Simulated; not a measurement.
# NbB2 (P6/mmm): exact exchange against the cheap answer, part 2 of 4

How far do hybrid functionals move NbB2 (P6/mmm) from its cheap description, and at what price?

DFT at several levels, plane waves, PAW.

## (3) r²SCAN50

Contents of input.yaml:

```yaml
crystal:
  lattice:
    - [3.0742534971, 0.0, 0.0]
    - [-1.5371267486, 2.6623816262, 0.0]
    - [0.0, 0.0, 3.346493432]
  atoms:
    - { symbol: Nb, position: [0.0, 0.0, 0.0] }
    - { symbol: B, position: [0.3333333333, 0.6666666667, 0.5] }
    - { symbol: B, position: [0.6666666667, 0.3333333333, 0.5] }
basis:
  ecutwfc: 500
  ecutrho_ratio: 4
kpoints:
  mp_grid: { grid: [6, 6, 6] }
hamiltonian:
  xc: r2scan50
scf:
  occupations: { method: gaussian, width: 0.05 }
  n_extra_bands: 10
output:
  forces: true
  stress: true
  eigenvalues: true
  populations: true
  dos: { projected: true, de: 0.02 }
  write_density: true
  write_potential: true
  elf: true
  volumetric_format: npy
```

Run with:

```sh
$ dft run input.yaml --threads 4 --pin off --max-ram 8192MiB --backend cpu --events-out ev --progress --plain --runs-dir out
```

The log of the run:

```text
Warning: output.stress: scf.convergence.dr2_threshold = 1e-7 eV (the SCF's general default) is looser than the 3e-10 eV advised for a printed stress (1e-10 eV for each atom of the cell: 3). What an SCF threshold leaves in a stress goes as its square root, and in the free energy as the threshold itself, and one threshold admits the most on a small cell: of the crystals measured, under no hybrid functional and no lock of the moments, on runs that ended without the residual-converged pass, on stresses that held no estimate of that error, the worst erred by over 100 MPa in a component at 1e-7 eV an atom and by under 5 at 1e-10. Set scf.convergence.dr2_threshold to 3e-10 eV or tighter. The threshold is an SCF's pass mark: one that does not reach it within its budget of iterations ends unconverged, or closes short of it on a stop that the run arms, and scf.convergence.dr2_threshold's page says what that costs each kind of run
Warning: output.stress: scf.exx.energy_threshold = 1e-6 eV is looser than the 3e-8 eV advised for a stress under a hybrid functional (1e-8 eV for each atom of the cell: 3). Every SCF of the exchange loop can meet its threshold on dr2 while the loop round them stops early: no threshold on dr2 bounds what that leaves in the stress. Set scf.exx.energy_threshold to 3e-8 eV or tighter. The threshold is the loop's pass mark: a loop that does not reach it within its budget of cycles ends unconverged, and scf.exx.energy_threshold's page has the law
Warning: RAYON_NUM_THREADS=4 ignored (pool sized by the plan → 4); use --threads N
scf.n_extra_bands = 10 over 10 filled bands (N_el = 19.0): the run solves 20 bands
Engine: dft, x86_64-unknown-linux-gnu
Pseudopotentials: kind: paw
Pseudopotential: Nb, paw, valence charge 13, recommended cutoff 500 eV (meta_gga), Nb.paw
Pseudopotential: B, paw, valence charge 3, recommended cutoff 500 eV (meta_gga), B.paw
Functional definition: r2SCAN50
  parameter a = 0.5
  parameter k0 = 0.174
  parameter k1 = 0.065
  parameter a1 = 4.9479
  exchange = (1 - a)*r2scan_x(k0 = k0, k1 = k1, a1 = a1) + a*exact_x
  correlation = r2scan_c
Crystal: 3 atoms, lattice volume = 27.390 Å³
Basis set: ecut = 500 eV, 721 PW (Γ), exchange–correlation on 96×96×100 points (64 copies of the dense FFT grid, shifted against one another)
Bands: 20, of which v1, the nominal top of the filled ones, is band 10 counted from 1 (9 counted from 0)
Symmetry: 24 space group operations
Space group: P6/mmm (ITA 191), of the structure as read, at distance tolerance 3.0e-5 Å
k-points: 28 of 216
Non-local potential: Nb, projectors of the file, l = 0: 3, l = 1: 2, l = 2: 2, l = 3: 1
Non-local potential: B, projectors of the file, l = 0: 2, l = 1: 2, l = 2: 1
PAW form: soft (Blöchl's): semilocal exchange-correlation on the pseudo side does not see the compensation charge
PAW frozen core: Nb, regenerated for the run's functional, and the local potential with it (the file was generated under x = pbe(κ = 0.804, μ = 0.2195149727645171), c = pbe(β = 0.06672455060314922))
PAW frozen core: B, regenerated for the run's functional, and the local potential with it (the file was generated under x = pbe(κ = 0.804, μ = 0.2195149727645171), c = pbe(β = 0.06672455060314922))
PAW one-centre angular grid: Nb, 590 points (default); XC on 160 Gauss nodes
PAW one-centre angular grid: B, 302 points (default); XC on 160 Gauss nodes
Initial density: superposition of atomic densities (neutral atoms: chi_scale 0, normalization atom), corrected by the library's trained network
Initial wavefunctions: pseudopotential atomic-orbital guess
Functional: x = r2scan, c = r2scan; τ floored in thin density (d = 2e-4 eV/Å³), warm-up for x = 0.5 r2scan + 0.5 exact, c = r2scan; τ floored in thin density (d = 2e-4 eV/Å³)
SCF iter   1: F=—  HF=-4878.937751 eV  |F-HF|=—  |Δ(HF+E_count)|=         —  Δρ=8.72e-3  dr2=1.04e-2  dr2_τ=2.80e-1  ethr=1.77e-3  ⟨swp⟩=8.0  Hψ=2503  notcnv=0
preconditioner: auto → none  [insulator: Δε(μ)=0.114 eV  Ē_g=15.136 eV  σ=0.050 eV  W_gap=0.51  n_scr=8 (ndim 8)  ℏωp=23.5 eV  f_vac=0.000  D(μ)=1.80/eV (n_scr^D=20)]
SCF iter   2: F=—  HF=-4878.977426 eV  |F-HF|=—  |Δ(HF+E_count)|=   3.97e-2  Δρ=4.61e-3  dr2=3.31e-3  dr2_τ=4.62e-4  ethr=5.45e-5  ⟨swp⟩=4.0  Hψ=1468  notcnv=0  defer=4
SCF iter   3: F=—  HF=-4878.977330 eV  |F-HF|=—  |Δ(HF+E_count)|=   9.60e-5  Δρ=2.24e-3  dr2=1.15e-3  dr2_τ=1.02e-4  ethr=1.74e-5  ⟨swp⟩=2.3  Hψ=916  notcnv=0  defer=3
iter 4 solved again at ethr=1.32e-7 eV; its pass at ethr=6.06e-6 eV (dr2=2.50e-5 eV) is discarded
SCF iter   4: F=—  HF=-4878.977260 eV  |F-HF|=—  |Δ(HF+E_count)|=   7.03e-5  Δρ=4.13e-4  dr2=2.60e-5  dr2_τ=2.72e-6  ethr=1.32e-7  ⟨swp⟩=3.0  Hψ=1756  notcnv=0
SCF iter   5: F=—  HF=-4878.977264 eV  |F-HF|=—  |Δ(HF+E_count)|=   4.00e-6  Δρ=1.61e-4  dr2=2.28e-6  dr2_τ=2.43e-7  ethr=1.32e-7  ⟨swp⟩=2.3  Hψ=838  notcnv=0
SCF iter   6: F=—  HF=-4878.977266 eV  |F-HF|=—  |Δ(HF+E_count)|=   2.65e-6  Δρ=1.60e-5  dr2=2.56e-8  dr2_τ=9.82e-9  ethr=1.20e-8  ⟨swp⟩=3.0  Hψ=957  notcnv=0
SCF iter   7: F=-4878.977266 eV  HF=-4878.977266 eV  |F-HF|=5.98e-10  |Δ(HF+E_count)|=   5.75e-8  Δρ=2.37e-6  dr2=6.32e-10  dr2_τ=1.08e-10  ethr=1.35e-10  ⟨swp⟩=3.0  Hψ=1069  notcnv=0
SCF 1 converged in 7 iterations: F = -4878.977266 eV  dr2 = 6.32e-10
Initial density: handed on by an earlier stage of this run
Initial wavefunctions: those handed on with the density
Functional: x = 0.5 r2scan + 0.5 exact, c = r2scan; τ floored in thin density (d = 2e-4 eV/Å³)
Frozen-core exchange: fock
iter 1 solved again at ethr=3.41e-4 eV; its pass at ethr=1.00e-1 eV (dr2=6.48e-2 eV) is discarded
SCF iter   1: F=—  HF=-4877.176414 eV  |F-HF|=—  |Δ(HF+E_count)|=         —  Δρ=1.39e-2  dr2=7.37e-2  dr2_τ=5.24e-3  ethr=3.41e-4  ⟨swp⟩=3.5  Hψ=2401  notcnv=0
preconditioner: auto → none  [insulator: Δε(μ)=0.496 eV  Ē_g=19.499 eV  σ=0.050 eV  W_gap=0.58  n_scr=8 (ndim 8)  ℏωp=23.5 eV  f_vac=0.000  D(μ)=1.23/eV (n_scr^D=8)]
[... 5 lines left out ...]
SCF 2 converged in 6 iterations: F = -4877.146695 eV  dr2 = 2.70e-8
hybrid outer 1: dexx = +2.087e-2 eV, tail = 9.94e-3 eV
Frozen-core exchange: fock
[... 1 line left out ...]
preconditioner: auto → none  [insulator: Δε(μ)=0.703 eV  Ē_g=19.463 eV  σ=0.050 eV  W_gap=0.58  n_scr=8 (ndim 8)  ℏωp=23.5 eV  f_vac=0.000  D(μ)=1.23/eV (n_scr^D=8)]
[... 2 lines left out ...]
SCF iter   4: F=—  HF=-4877.171570 eV  |F-HF|=—  |Δ(HF+E_count)|=   1.00e-7  Δρ=5.11e-6  dr2=2.52e-4  dr2_τ=1.51e-9  ethr=9.65e-10  ⟨swp⟩=3.0  Hψ=1260  notcnv=0
SCF iter   5: F=-4877.172694 eV  HF=-4877.172747 eV  |F-HF|=5.30e-5  |Δ(HF+E_count)|=   1.18e-3  Δρ=5.17e-4  dr2=9.28e-5  dr2_τ=2.76e-6  ethr=1.40e-11  ⟨swp⟩=6.0  Hψ=2550  notcnv=0
SCF 3 stopped early in 5 iterations: F = -4877.172694 eV  dr2 = 9.28e-5
hybrid outer 2: dexx = +1.501e-3 eV, tail = 5.04e-4 eV, Δε = 1.47e-1 eV (about 2.32e-2 eV left of the loop's levels)
Frozen-core exchange: fock
SCF iter   1: F=—  HF=-4877.172142 eV  |F-HF|=—  |Δ(HF+E_count)|=         —  Δρ=2.32e-4  dr2=5.47e-5  dr2_τ=7.09e-7  ethr=5.20e-6  ⟨swp⟩=2.5  Hψ=1141  notcnv=0
preconditioner: auto → none  [insulator: Δε(μ)=0.718 eV  Ē_g=19.456 eV  σ=0.050 eV  W_gap=0.58  n_scr=8 (ndim 8)  ℏωp=23.5 eV  f_vac=0.000  D(μ)=1.23/eV (n_scr^D=8)]
SCF iter   2: F=—  HF=-4877.172136 eV  |F-HF|=—  |Δ(HF+E_count)|=   6.09e-6  Δρ=4.71e-5  dr2=4.02e-5  dr2_τ=1.70e-8  ethr=8.35e-8  ⟨swp⟩=2.4  Hψ=839  notcnv=0
SCF iter   3: F=—  HF=-4877.172136 eV  |F-HF|=—  |Δ(HF+E_count)|=   3.94e-8  Δρ=5.48e-6  dr2=4.02e-5  dr2_τ=7.88e-9  ethr=7.41e-10  ⟨swp⟩=3.1  Hψ=1121  notcnv=0
SCF iter   4: F=—  HF=-4877.172783 eV  |F-HF|=—  |Δ(HF+E_count)|=   6.47e-4  Δρ=7.88e-5  dr2=3.05e-6  dr2_τ=7.39e-8  ethr=1.78e-11  ⟨swp⟩=5.0  Hψ=1961  notcnv=0
SCF iter   5: F=—  HF=-4877.172782 eV  |F-HF|=—  |Δ(HF+E_count)|=   9.11e-7  Δρ=1.10e-5  dr2=5.75e-7  dr2_τ=1.69e-8  ethr=1.78e-11  ⟨swp⟩=4.1  Hψ=1594  notcnv=0
SCF iter   6: F=—  HF=-4877.172782 eV  |F-HF|=—  |Δ(HF+E_count)|=   6.93e-9  Δρ=1.91e-6  dr2=5.57e-7  dr2_τ=2.42e-10  ethr=1.78e-11  ⟨swp⟩=3.0  Hψ=1067  notcnv=0
SCF iter   7: F=—  HF=-4877.172785 eV  |F-HF|=—  |Δ(HF+E_count)|=   3.19e-6  Δρ=2.34e-5  dr2=1.93e-7  dr2_τ=6.67e-9  ethr=2.29e-12  ⟨swp⟩=4.9  Hψ=1511  notcnv=0
SCF iter   8: F=-4877.172785 eV  HF=-4877.172785 eV  |F-HF|=3.73e-11  |Δ(HF+E_count)|=   7.19e-8  Δρ=7.55e-7  dr2=1.18e-8  dr2_τ=1.12e-10  ethr=2.29e-12  ⟨swp⟩=4.0  Hψ=1297  notcnv=0
SCF 4 converged in 8 iterations: F = -4877.172785 eV  dr2 = 1.18e-8
  Residual-converged pass: ⟨swp⟩=2.0  Hψ=694  notcnv=0  max |occ|·‖R‖ = 2.4e-6 eV (tolerance 2.4e-6 eV)  dr2=1.18e-8  dr2_τ=1.15e-10  dr2_onsite=1.42e-11  max |Δocc| = 5.3e-58
hybrid outer 3: dexx = +7.016e-6 eV, tail = 4.09e-8 eV, Δε = 1.60e-2 eV (about 5.31e-4 eV left of the loop's levels)
hybrid SCF converged: 3 outer / 19 inner (+7 warm-up), last move |dexx| = 7.02e-6 eV, tail = 4.09e-8 eV
Stability not checked: this state was not tested for a lower state beside it, because the functional holds exact exchange (a hybrid, or Hartree-Fock), whose exchange loop this test does not read (fock_operator; see scf.lower_state_search)
Free energy (F): -4877.172785 eV
Frozen-core exchange: fock
Harris-Foulkes:  -4877.172785 eV  (|F-HF|=3.73e-11)
Internal energy: -4877.171252 eV  (E = F + TS)
E sigma→0 (E₀):  -4877.172018 eV
Entropy (-TS):   -0.001533 eV (-0.511 meV/atom)
Fermi energy:    19.166542 eV
--- Per-component energies (eV) ---
  E_band       = -99.175278
  E_kinetic    = 495.623188
  E_local      = -688.909420  (includes V_loc(G=0)·N_el)
  E_nonlocal   = 136.030950
  E_hartree    = 220.468111
  E_xc         = -130.615935
  E_vxc        = -169.672028  (∫ρ·V_xc dr)
  E_exx        = -110.175268  (= α·E_x^exact, valence–valence)
  E_paw        = -3241.756995  (= ΣΔE_a)
  E_vpaw       = -98.696931  (= ΣTr[D̂ρ^β])
  E_aug_tail   = 0.000001  (compensation charges beyond the density's cutoff)
  E_vtau       = 5.863467  (kinetic-family band-sum trace: ∫τ·v_τ [+ j·A + Jᵃ·Aᵃ] dr)
  E_ewald      = -1556.919514
  E_core_change = -0.916371  (= ΣΔE_core)
  E_smearing   = -0.001533  (= −TS)
  E_closure    = 0.000000  (closes the sum)
  Σ components = -4877.172785   (vs F -4877.172785, Δ=0.00e0)
--- Forces (eV/Å), atoms counted from 1 ---
  atom   1  Nb     0.00000000    -0.00000000     0.00000000
  atom   2  B     -0.00000000     0.00000000    -0.00000000
  atom   3  B      0.00000000    -0.00000000     0.00000000
  max |Σ_I F_I| component: 3.70e-17 eV/Å
--- Stress (GPa, compression-positive) ---
       -4.260391       0.000000      -0.000000
        0.000000      -4.260391      -0.000000
       -0.000000      -0.000000      -7.931239
  P = ⅓ Tr σ = -5.4840 GPa (-54.840 kbar)
--- Band table (eV; the first three rows and the last of 28) ---
  k-point 0: bands = ["-46.4196", "-19.5437", "-18.9384", "-18.9384", "-0.4905", "12.2737", "12.3826", "12.3826", "13.4712", "21.7725", "21.7725", "23.9270", "23.9270", "24.9818", "24.9818", "25.1606", "29.6330", "30.4372", "36.9695", "36.9695"]
  k-point 1: bands = ["-46.4136", "-19.6646", "-18.9329", "-18.9329", "0.0423", "10.3241", "12.7934", "12.7934", "15.2884", "19.9024", "19.9024", "22.6513", "22.6513", "25.1299", "27.3665", "27.3665", "29.4739", "31.6915", "38.4193", "38.5621"]
  k-point 2: bands = ["-46.3995", "-19.8899", "-18.9157", "-18.9157", "1.3742", "7.9127", "14.0068", "14.0068", "17.2512", "17.2512", "17.7831", "19.8333", "19.8333", "25.0424", "29.1840", "31.0251", "31.0251", "33.5539", "35.0573", "42.0041"]
  k-point 27: bands = ["-46.2442", "-19.7027", "-19.6365", "-19.6365", "4.8002", "4.8002", "9.7563", "12.1442", "12.1442", "23.0012", "25.8356", "25.8356", "26.2876", "26.2876", "26.4492", "30.9830", "30.9830", "32.1938", "37.9808", "37.9808"]
--- Löwdin populations: 3 sites ---
  site symbol       q [e]
     0     Nb     12.3087
     1      B      3.3180
     2      B      3.3180
  spilling = 0.002913 (of n_electrons = 19.000000)
```

Wall time 30 s (4 threads of AMD EPYC 7R43 (Zen 3), shared host); peak memory 1.4 GiB.

This gives: volume 9.130 Å³/atom, pressure -5.48 GPa, a metal on this mesh.

Counts of states by energy window, in eV from the Fermi level:

| from | to | total | Nb 4d | B 2p |
| --- | --- | --- | --- | --- |
| -7 | -6 | 1.32 | 0.56 | 0.72 |
| -6 | -5 | 0.72 | 0.46 | 0.23 |
| -5 | -4 | 0.47 | 0.34 | 0.12 |
| -4 | -3 | 0.10 | 0.08 | 0.02 |
| -3 | -2 | 0.10 | 0.07 | 0.03 |
| -2 | -1 | 0.34 | 0.26 | 0.07 |
| -1 | 0 | 0.49 | 0.37 | 0.10 |
| 0 | 1 | 0.59 | 0.42 | 0.13 |
| 1 | 2 | 0.86 | 0.60 | 0.19 |
| 2 | 3 | 1.03 | 0.76 | 0.20 |
| 3 | 4 | 1.10 | 0.77 | 0.24 |
| 4 | 5 | 1.60 | 1.12 | 0.31 |
| 5 | 6 | 0.89 | 0.52 | 0.21 |

Below -7 eV the file holds 3.5 more states, down to its end at -10 eV.

The projection uses the shells of the potentials' files: it has no valence p orbitals on Nb, so such weight is missing from the shares.

Density in a lattice plane of the grid's cell (edges 3.07 and 3.07 Å, at 0.500 of the third edge), which holds B.

Ten even steps from ' ' (0.21 e/Å³) to '@' (0.80 e/Å³):
```
        ..::--++**##%%@@@@%%##**==--::..        
    ....::--==**##%%@@@@@@%%##++==--::..        
  ....::--==**##%%@@@@@@@@%%**++==::::....      
..::::--++**##########%%%%##**++==--::..........
::--==++**####**++==++**####**++==--::::::::::::
==++**######**--::::==**%%####++====------------
++**##%%%%##++::::--**%%@@%%##**++++==========++
##%%@@@@%%##++====**%%@@@@%%%%##**************##
%%@@@@@@@@##****##%%@@@@@@@@%%%%%%########%%%%%%
@@@@@@@@%%%%##%%%%@@@@@@@@@@@@@@%%%%##%%%%@@@@@@
%%%%%%%%########%%%%%%@@@@@@@@%%##****##@@@@@@@@
####**************##%%%%@@@@%%**====++##%%@@@@%%
++++==========++++**##%%@@%%**--::::++##%%%%##**
==------------====++####%%**==::::--**######**++
::::::::::::::--==++**####**++==++**####**++==--
............::--==++**##%%%%##########**++--::::
        ....::::==++**%%@@@@@@@@%%##**==--::....
          ..::--==++##%%@@@@@@%%##**==--::....  
          ..::--==**##%%@@@@%%##**++--::..      
        ....::==++**%%%%@@%%%%**++==::....      
```
Columns run along the first of these edges and rows up along the second, over one cell in 24 and 20 even steps from the bottom left corner. Atoms in the plane (fractional): B at (0.33, 0.67), B at (0.67, 0.33).

ELF in the same plane.

Ten even steps from '0' (0.01) to '9' (0.84):
```
223345678999998876543222
233456677888887765543222
344556666555666665543333
455665543223455665544444
566664210001246666555455
777753100001367777665566
888742000013678887666677
998742000136899987666788
998742112468999876556789
998753235789998753235789
998765567899986421124789
988766678999863100024789
877666678887631000024788
766556677776310000135777
555455566664210001246666
444444556655432234556655
333334556666655566665544
222234556778888877665433
222234567889999987654332
222334578999999987543322
```
Columns run along the first of these edges and rows up along the second, over one cell in 24 and 20 even steps from the bottom left corner. Atoms in the plane (fractional): B at (0.33, 0.67), B at (0.67, 0.33).

Both are smooth fields of the valence electrons: close to the nuclei they are not physical.

Maxima of ELF outside the ion cores: 0.84 on the B–B line, 0.9 Å from B.

ELF in the plane through atom 1 (Nb) and two of its nearest B neighbours, 7.2 Å on a side, that atom in the middle and its first bond to the right.

Ten even steps from '0' (0.01) to '9' (0.76):
```
2233323346678987424664237
6532466422589998632332257
8526999962477436864322457
7427943982474003897644443
7426988962587326998765422
8522477522567778887776423
7664322233322335667898522
7888777642367632478999742
9984258733898983268634775
8960016625960695266100698
5774368623898983378524899
2479998742367632467778887
2258987665332233322234667
3246777888777652257742258
2245678996237852698896247
3444467983004742893497247
7542234686347742699996258
7522332368999852246642356
7324664247898766433233322
```
Atoms in the plane (Å from the middle): B (2.4, 0.0), Nb (1.9, -2.4), B (-0.5, -2.4), B (0.5, 2.4), Nb (0.0, 0.0), B (-2.4, 0.0), Nb (-1.9, 2.4).

[end of part 2 of 4]
